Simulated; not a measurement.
# KCNO: single points about a listed cell, part 2 of 2

A set of self-consistent runs on KCNO under distortions that keep the symmetry, other functionals, to map its energy surface near the listed cell.

DFT PBE, scalar-relativistic, plane waves, PAW. The steps go on from the part before.

## 5. Another functional, on a distorted cell: LDA

Against the listed cell: strain xx, yy, zz, yz, xz, xy = -1.9, -2.9, -0.9, +0.0, +0.0, +0.0 %; atoms moved by 0.03 Å root mean square, at most 0.06 Å.

input.yaml

```yaml
crystal:
  lattice:
    - [0.0, 4.1730968362, 4.3492882993]
    - [3.5048722537, 0.0, 4.3492882993]
    - [3.5048722537, 4.1730968362, 0.0]
  atoms:
    - { symbol: K, position: [0.25, 0.25, 0.25] }
    - { symbol: K, position: [0.75, 0.75, 0.75] }
    - { symbol: C, position: [0.0, 0.0, 0.0] }
    - { symbol: C, position: [0.5, 0.5, 0.5] }
    - { symbol: "N", position: [0.3564416808, 0.3564416808, 0.6435583192] }
    - { symbol: "N", position: [0.6435583192, 0.6435583192, 0.3564416808] }
    - { symbol: O, position: [0.8563346834, 0.1436653166, 0.8563346834] }
    - { symbol: O, position: [0.1436653166, 0.8563346834, 0.1436653166] }
basis:
  ecutwfc: 420
kpoints:
  mp_grid: { grid: [6, 6, 6] }
hamiltonian:
  xc: lda
scf:
  occupations: { method: gaussian, width: 0.02 }
output:
  forces: true
  stress: true
  eigenvalues: true
  write_density: true
  write_potential: true
  elf: true
  volumetric_format: npy
```

Started as:

```sh
$ dft run input.yaml --threads 1 --pin off --max-ram 2560MiB --backend cpu --events-out ev --progress --plain --runs-dir out
```

The program printed:

```text
Warning: RAYON_NUM_THREADS=1 ignored (pool sized by the plan → 1); use --threads N
Engine: dft, aarch64-unknown-linux-gnu
Pseudopotentials: kind: paw
Pseudopotential: K, paw, valence charge 9, recommended cutoff 420 eV (normal), K.paw
Pseudopotential: C, paw, valence charge 4, recommended cutoff 420 eV (normal), C.paw
Pseudopotential: N, paw, valence charge 5, recommended cutoff 420 eV (normal), N.paw
Pseudopotential: O, paw, valence charge 6, recommended cutoff 420 eV (normal), O.paw
Functional definition: SPW92
  exchange = slater_x
  correlation = pw_c
Crystal: 8 atoms, lattice volume = 127.227 Å³
Basis set: ecut = 420 eV, 2485 PW (Γ)
Bands: 32, of which v1, the nominal top of the filled ones, is band 24 counted from 1 (23 counted from 0)
Symmetry: 8 space group operations
Space group: Fmmm (ITA 69), of the structure as read, at distance tolerance 5.0e-5 Å
k-points: 46 of 216
Non-local potential: K, projectors of the file, l = 0: 3, l = 1: 2, l = 2: 2
Non-local potential: C, projectors of the file, l = 0: 2, l = 1: 2, l = 2: 1
Non-local potential: N, projectors of the file, l = 0: 2, l = 1: 2, l = 2: 1
Non-local potential: O, projectors of the file, l = 0: 2, l = 1: 2, l = 2: 1
PAW form: soft (Blöchl's): semilocal exchange-correlation on the pseudo side does not see the compensation charge
PAW frozen core: K, regenerated for the run's functional, and the local potential with it (the file was generated under x = pbe(κ = 0.804, μ = 0.2195149727645171), c = pbe(β = 0.06672455060314922))
PAW frozen core: C, regenerated for the run's functional, and the local potential with it (the file was generated under x = pbe(κ = 0.804, μ = 0.2195149727645171), c = pbe(β = 0.06672455060314922))
PAW frozen core: N, regenerated for the run's functional, and the local potential with it (the file was generated under x = pbe(κ = 0.804, μ = 0.2195149727645171), c = pbe(β = 0.06672455060314922))
PAW frozen core: O, regenerated for the run's functional, and the local potential with it (the file was generated under x = pbe(κ = 0.804, μ = 0.2195149727645171), c = pbe(β = 0.06672455060314922))
PAW one-centre angular grid: K, 110 points (default); XC on 64 Gauss nodes
PAW one-centre angular grid: C, 110 points (default); XC on 64 Gauss nodes
PAW one-centre angular grid: N, 110 points (default); XC on 64 Gauss nodes
PAW one-centre angular grid: O, 110 points (default); XC on 64 Gauss nodes
Initial density: superposition of atomic densities (neutral atoms: chi_scale 0, normalization atom), corrected by the library's trained network
Initial wavefunctions: pseudopotential atomic-orbital guess
Functional: x = slater, c = lda
SCF iter   1: F=—  HF=-5337.491653 eV  |F-HF|=—  |Δ(HF+E_count)|=         —  Δρ=8.95e-3  dr2=1.27e-1  ethr=1.77e-3  ⟨swp⟩=6.9  Hψ=7346  notcnv=0
preconditioner: auto → Resta (q_TF=auto, 2.319 Å⁻¹)  ε∞=3.4  [insulator: Δε(μ)=2.069 eV  Ē_g=13.493 eV  σ=0.020 eV  W_gap=1.00  n_scr=22 (ndim 8)  ℏωp=20.8 eV  f_vac=0.040  D(μ)=0.00/eV (n_scr^D=0)  ε∞_Penn≈3.4]
SCF iter   2: F=—  HF=-5337.449621 eV  |F-HF|=—  |Δ(HF+E_count)|=   4.20e-2  Δρ=4.16e-3  dr2=3.09e-2  ethr=2.65e-4  ⟨swp⟩=2.1  Hψ=2590  notcnv=0  defer=100
SCF iter   3: F=—  HF=-5337.437865 eV  |F-HF|=—  |Δ(HF+E_count)|=   1.18e-2  Δρ=1.75e-3  dr2=4.78e-3  ethr=6.43e-5  ⟨swp⟩=2.7  Hψ=2594  notcnv=0  defer=114
SCF iter   4: F=—  HF=-5337.436675 eV  |F-HF|=—  |Δ(HF+E_count)|=   1.19e-3  Δρ=9.39e-4  dr2=1.06e-3  ethr=9.95e-6  ⟨swp⟩=2.0  Hψ=2681  notcnv=0  defer=114
SCF iter   5: F=—  HF=-5337.436421 eV  |F-HF|=—  |Δ(HF+E_count)|=   2.54e-4  Δρ=1.91e-4  dr2=6.00e-5  ethr=2.20e-6  ⟨swp⟩=2.1  Hψ=2505  notcnv=0  defer=107
SCF iter   6: F=—  HF=-5337.436499 eV  |F-HF|=—  |Δ(HF+E_count)|=   7.77e-5  Δρ=1.19e-4  dr2=1.72e-5  ethr=1.25e-7  ⟨swp⟩=2.0  Hψ=2284  notcnv=0  defer=107
SCF iter   7: F=—  HF=-5337.436495 eV  |F-HF|=—  |Δ(HF+E_count)|=   3.17e-6  Δρ=2.11e-5  dr2=5.15e-7  ethr=3.59e-8  ⟨swp⟩=2.0  Hψ=2284  notcnv=0  defer=107
SCF iter   8: F=-5337.436496 eV  HF=-5337.436496 eV  |F-HF|=3.47e-8  |Δ(HF+E_count)|=   1.46e-7  Δρ=6.89e-6  dr2=6.01e-8  ethr=2.08e-10  ⟨swp⟩=15.0  Hψ=10908  notcnv=0
SCF 1 converged in 8 iterations: F = -5337.436496 eV  dr2 = 6.01e-8
SCF converged after 8 iterations
Free energy (F): -5337.436496 eV
Harris-Foulkes:  -5337.436496 eV  (|F-HF|=3.47e-8)
Internal energy: -5337.436496 eV  (E = F + TS)
E sigma→0 (E₀):  -5337.436496 eV
Fermi energy:    5.137431 eV
--- Per-component energies (eV) ---
  E_band       = -367.102876
  E_kinetic    = 1283.323530
  E_local      = -2779.004991  (includes V_loc(G=0)·N_el)
  E_nonlocal   = 283.375701
  E_hartree    = 903.739369
  E_xc         = -616.811448
  E_vxc        = -773.012434  (∫ρ·V_xc dr)
  E_paw        = -2198.844389  (= ΣΔE_a)
  E_vpaw       = -189.267876  (= ΣTr[D̂ρ^β])
  E_aug_tail   = 0.005133  (compensation charges beyond the density's cutoff)
  E_ewald      = -2214.213996
  E_core_change = 0.994596  (= ΣΔE_core)
  E_smearing   = -0.000000  (= −TS)
  E_closure    = -0.000000  (closes the sum)
  Σ components = -5337.436496   (vs F -5337.436496, Δ=0.00e0)
--- Forces (eV/Å), atoms counted from 1 ---
  atom   1  K     -0.00000000    -0.00000000     0.00000000
  atom   2  K      0.00000000     0.00000000    -0.00000000
  atom   3  C      0.00000000     0.00000000     0.00000000
  atom   4  C      0.00000000     0.00000000    -0.00000000
  atom   5  N      0.00000000     0.00000000     0.69032700
  atom   6  N      0.00000000    -0.00000000    -0.69032700
  atom   7  O      0.00000000     3.30732592     0.00000000
  atom   8  O      0.00000000    -3.30732592    -0.00000000
  max |Σ_I F_I| component: 8.88e-16 eV/Å
--- Stress (GPa, compression-positive) ---
       -2.512978       0.000000       0.000000
        0.000000     -12.906760      -0.000000
        0.000000      -0.000000      -5.279562
  P = ⅓ Tr σ = -6.8998 GPa (-68.998 kbar)
--- Band table (eV; the first three rows and the last of 46) ---
  k-point 0: bands = ["-24.9966", "-24.9218", "-21.0843", "-20.1765", "-12.5786", "-10.6462", "-9.0202", "-8.8134", "-8.7794", "-8.6367", "-8.5865", "-8.4734", "-6.5720", "-5.4097", "-5.0542", "-4.9857", "-1.7793", "-1.6990", "-0.6099", "0.2026", "0.2797", "0.8341", "3.9282", "4.0763", "6.0847", "6.4349", "6.4754", "9.4872", "10.5099", "10.7816", "11.0030", "11.5386"]
  k-point 1: bands = ["-24.9911", "-24.9264", "-21.0860", "-20.1770", "-12.5855", "-10.6556", "-8.9826", "-8.8163", "-8.7871", "-8.6197", "-8.5861", "-8.5083", "-6.5557", "-5.3861", "-5.0535", "-4.9953", "-1.7858", "-1.7130", "-0.5350", "0.1754", "0.2637", "0.8073", "3.9256", "4.0364", "6.3788", "6.3888", "6.4636", "9.6126", "10.2979", "10.4218", "10.8657", "11.5747"]
  k-point 2: bands = ["-24.9763", "-24.9391", "-21.0893", "-20.1781", "-12.5998", "-10.6725", "-8.8895", "-8.8188", "-8.7896", "-8.6150", "-8.6046", "-8.5658", "-6.5176", "-5.3440", "-5.0641", "-5.0042", "-1.8194", "-1.7258", "-0.3621", "0.1052", "0.2413", "0.7659", "3.8690", "3.9978", "6.2749", "6.4537", "7.1171", "9.5831", "9.7814", "10.0596", "10.9344", "11.1412"]
  k-point 45: bands = ["-24.9856", "-24.9267", "-21.0983", "-20.1788", "-12.6009", "-10.6227", "-9.0320", "-8.8945", "-8.6876", "-8.6819", "-8.5889", "-8.4457", "-6.3945", "-5.2897", "-5.1115", "-5.0325", "-1.9539", "-1.8051", "-0.3937", "0.1740", "0.2784", "0.6202", "4.0576", "4.2162", "6.1447", "6.4191", "7.1303", "9.8343", "10.1397", "10.2467", "10.3747", "10.5776"]
```

Run time: 15 s. Hardware: 1 thread of Arm Neoverse V1, shared host; peak memory 0.42 GiB.

The maps below are laid out on this run's own conventional cell (a, b, c = 7.010, 8.346, 8.699 Å).

Density in a lattice plane of the grid's cell (edges 8.35 and 8.70 Å, at 0.000 of the third edge), which holds C and N and O.

Values in e/Å³, 12 rows by 12 columns:
```
0.55 0.70 0.95 0.13 0.07 0.78 3.13 0.78 0.07 0.13 0.95 0.70
0.06 0.05 0.04 0.03 0.08 0.99 3.65 0.99 0.08 0.03 0.04 0.05
0.41 0.18 0.04 0.03 0.04 0.18 0.41 0.18 0.04 0.03 0.04 0.18
3.65 0.99 0.08 0.03 0.04 0.05 0.06 0.05 0.04 0.03 0.08 0.99
3.13 0.78 0.07 0.13 0.95 0.70 0.55 0.70 0.95 0.13 0.07 0.78
1.80 0.68 0.06 0.44 7.11 4.04 1.74 4.04 7.11 0.44 0.06 0.68
3.13 0.78 0.07 0.13 0.95 0.70 0.55 0.70 0.95 0.13 0.07 0.78
3.65 0.99 0.08 0.03 0.04 0.05 0.06 0.05 0.04 0.03 0.08 0.99
0.41 0.18 0.04 0.03 0.04 0.18 0.41 0.18 0.04 0.03 0.04 0.18
0.06 0.05 0.04 0.03 0.08 0.99 3.65 0.99 0.08 0.03 0.04 0.05
0.55 0.70 0.95 0.13 0.07 0.78 3.13 0.78 0.07 0.13 0.95 0.70
1.74 4.04 7.11 0.44 0.06 0.68 1.80 0.68 0.06 0.44 7.11 4.04
```
Columns run along the first of these edges and rows up along the second, over one cell in 12 and 12 even steps from the bottom left corner. Atoms in the plane (fractional): C at (0.00, 0.00), C at (0.50, 0.50), C at (0.00, 0.50), C at (0.50, 0.00), N at (0.00, 0.36), N at (0.50, 0.86), N at (0.00, 0.64), N at (0.50, 0.14), O at (0.36, 0.50), O at (0.86, 0.00), O at (0.14, 0.00), O at (0.64, 0.50).

ELF in the same plane.

Ten even steps from ' ' (0.00) to '@' (0.86):
```
==##%%%%@@@@**    ==%%@@%%@@%%==    **@@@@%%%%##
++++**##%%**::  ::**%%%%++%%%%**::  ::**%%##**++
      ....      --%%@@**..**@@%%--      ....    
::::..          ::##@@@@@@@@@@##::          ..::
@@@@%%==          ==%%@@@@@@%%==          ==%%@@
@@@@@@##::          ..::::::..          ::##@@@@
..**@@%%--      ....          ....      --%%@@**
++%%%%**::  ::**%%##**++++++**##%%**::  ::**%%%%
%%@@%%==    **@@@@%%%%##==##%%%%@@@@**    ==%%@@
  --**==    ##@@**--%%**  **%%--**@@##    ==**--
%%@@%%==    **@@@@%%%%##==##%%%%@@@@**    ==%%@@
++%%%%**::  ::**%%##**++++++**##%%**::  ::**%%%%
..**@@%%--      ....          ....      --%%@@**
@@@@@@##::          ..::::::..          ::##@@@@
@@@@%%==          ==%%@@@@@@%%==          ==%%@@
::::..          ::##@@@@@@@@@@##::          ..::
      ....      --%%@@**..**@@%%--      ....    
++++**##%%**::  ::**%%%%++%%%%**::  ::**%%##**++
==##%%%%@@@@**    ==%%@@%%@@%%==    **@@@@%%%%##
  **%%--**@@##    ==**--  --**==    ##@@**--%%**
```
Columns run along the first of these edges and rows up along the second, over one cell in 24 and 20 even steps from the bottom left corner. Atoms in the plane (fractional): C at (0.00, 0.00), C at (0.50, 0.50), C at (0.00, 0.50), C at (0.50, 0.00), N at (0.00, 0.36), N at (0.50, 0.86), N at (0.00, 0.64), N at (0.50, 0.14), O at (0.36, 0.50), O at (0.86, 0.00), O at (0.14, 0.00), O at (0.64, 0.50).

Both are smooth fields of the valence electrons: close to the nuclei they are not physical.

Outside the cores ELF peaks at 0.89 beside N, off the lines to its neighbours, 0.7 Å from N; 0.88 beside O, off the lines to its neighbours, 0.6 Å from O; 0.86 on the C–N line, 0.6 Å from C.

## 6. Changed: xc rpbe, ecutwfc left out

input.yaml: that of step 5 with these lines changed.

```diff
@@ -14,4 +14,2 @@
     - { symbol: O, position: [0.1436653166, 0.8563346834, 0.1436653166] }
-basis:
-  ecutwfc: 420
 kpoints:
@@ -19,3 +17,3 @@
 hamiltonian:
-  xc: lda
+  xc: rpbe
 scf:
@@ -24,7 +22,3 @@
   forces: true
+  eigenvalues: true
   stress: true
-  eigenvalues: true
-  write_density: true
-  write_potential: true
-  elf: true
-  volumetric_format: npy
```

Started as:

```sh
$ dft run input.yaml --threads 1 --pin off --max-ram 2560MiB --backend cpu --events-out ev --progress --plain --runs-dir out
```

The program printed, shortened:

```text
Warning: RAYON_NUM_THREADS=1 ignored (pool sized by the plan → 1); use --threads N
[...]
[... 5 set-up lines as earlier in the session ...]
Functional definition: RPBE
[...]
Crystal: 8 atoms, lattice volume = 127.227 Å³
Basis set: ecut = 420 eV, 2485 PW (Γ), exchange–correlation on 90×80×80 points (8 copies of the dense FFT grid, shifted against one another)
Bands: 32, of which v1, the nominal top of the filled ones, is band 24 counted from 1 (23 counted from 0)
[... 2 set-up lines as earlier in the session ...]
[...]
SCF iter   8: F=-5499.313926 eV  HF=-5499.313925 eV  |F-HF|=1.29e-7  |Δ(HF+E_count)|=   1.88e-6  Δρ=5.50e-6  dr2=4.46e-8  ethr=2.08e-10  ⟨swp⟩=6.6  Hψ=6941  notcnv=0
[...]
SCF converged after 8 iterations
Free energy (F): -5499.313926 eV
[...]
E sigma→0 (E₀):  -5499.313926 eV
Fermi energy:    5.766044 eV
[...]
--- Forces (eV/Å), atoms counted from 1 ---
  atom   1  K      0.00000000    -0.00000000     0.00000000
  atom   2  K      0.00000000     0.00000000    -0.00000000
  atom   3  C      0.00000000     0.00000000     0.00000000
  atom   4  C      0.00000000    -0.00000000     0.00000000
  atom   5  N      0.00000000    -0.00000000     0.01812004
  atom   6  N      0.00000000     0.00000000    -0.01812004
  atom   7  O      0.00000000     2.52056297     0.00000000
  atom   8  O      0.00000000    -2.52056297    -0.00000000
[...]
--- Stress (GPa, compression-positive) ---
        3.552689       0.000000       0.000000
        0.000000      -3.633284       0.000000
        0.000000       0.000000       3.584108
  P = ⅓ Tr σ = 1.1678 GPa (11.678 kbar)
--- Band table (eV; the first three rows and the last of 46) ---
[...]
```

Wall time 11 s (1 thread of Arm Neoverse V1, shared host); peak memory 0.45 GiB.

| run | ending | energy change | pressure (GPa) | gap (eV) | force (eV/Å) | cycles | time |
| --- | --- | --- | --- | --- | --- | --- | --- |
| step 5 | converged | - | -6.9 | 1.84 | 3.31 | 8 | 15 s |
| variant | converged | not comparable | 1.2 | 1.88 | 2.52 | 8 | 11 s |

After a change of functional the difference of the totals has no physical meaning; the pressure goes from -6.9 to 1.2 GPa, the gap on the mesh goes from 1.84 to 1.88 eV and the largest force goes from 3.31 to 2.52 eV/Å. At this fixed cell a higher pressure means that this functional prefers a larger volume than the reference.

## 7. Results

What follows sums up all 2 parts.

| step | case | energy (meV/atom) | pressure (GPa) | largest force (eV/Å) | gap on the mesh (eV) |
| --- | --- | --- | --- | --- | --- |
|  | listed cell, run earlier | 0 | -0.9 | 0.62 | 2.00 |
| 2 | a change within the space group | +175.5 | -11.7 | 6.50 | 1.58 |
| 5 | another functional, on a distorted cell: LDA | n/a | -6.9 | 3.31 | 1.84 |

Energies are counted from the listed cell, with the smearing taken to zero. Other atoms or functionals have another zero of energy (n/a). 

**Reading.** The listed cell carries -0.9 GPa and forces up to 0.62 eV/Å at this level, so it is not this functional's equilibrium. No comparable point lies below the listed cell.

The gaps are Kohn-Sham values of a semilocal functional, not quasiparticle or optical gaps. Such gaps usually fall short of the measured ones.
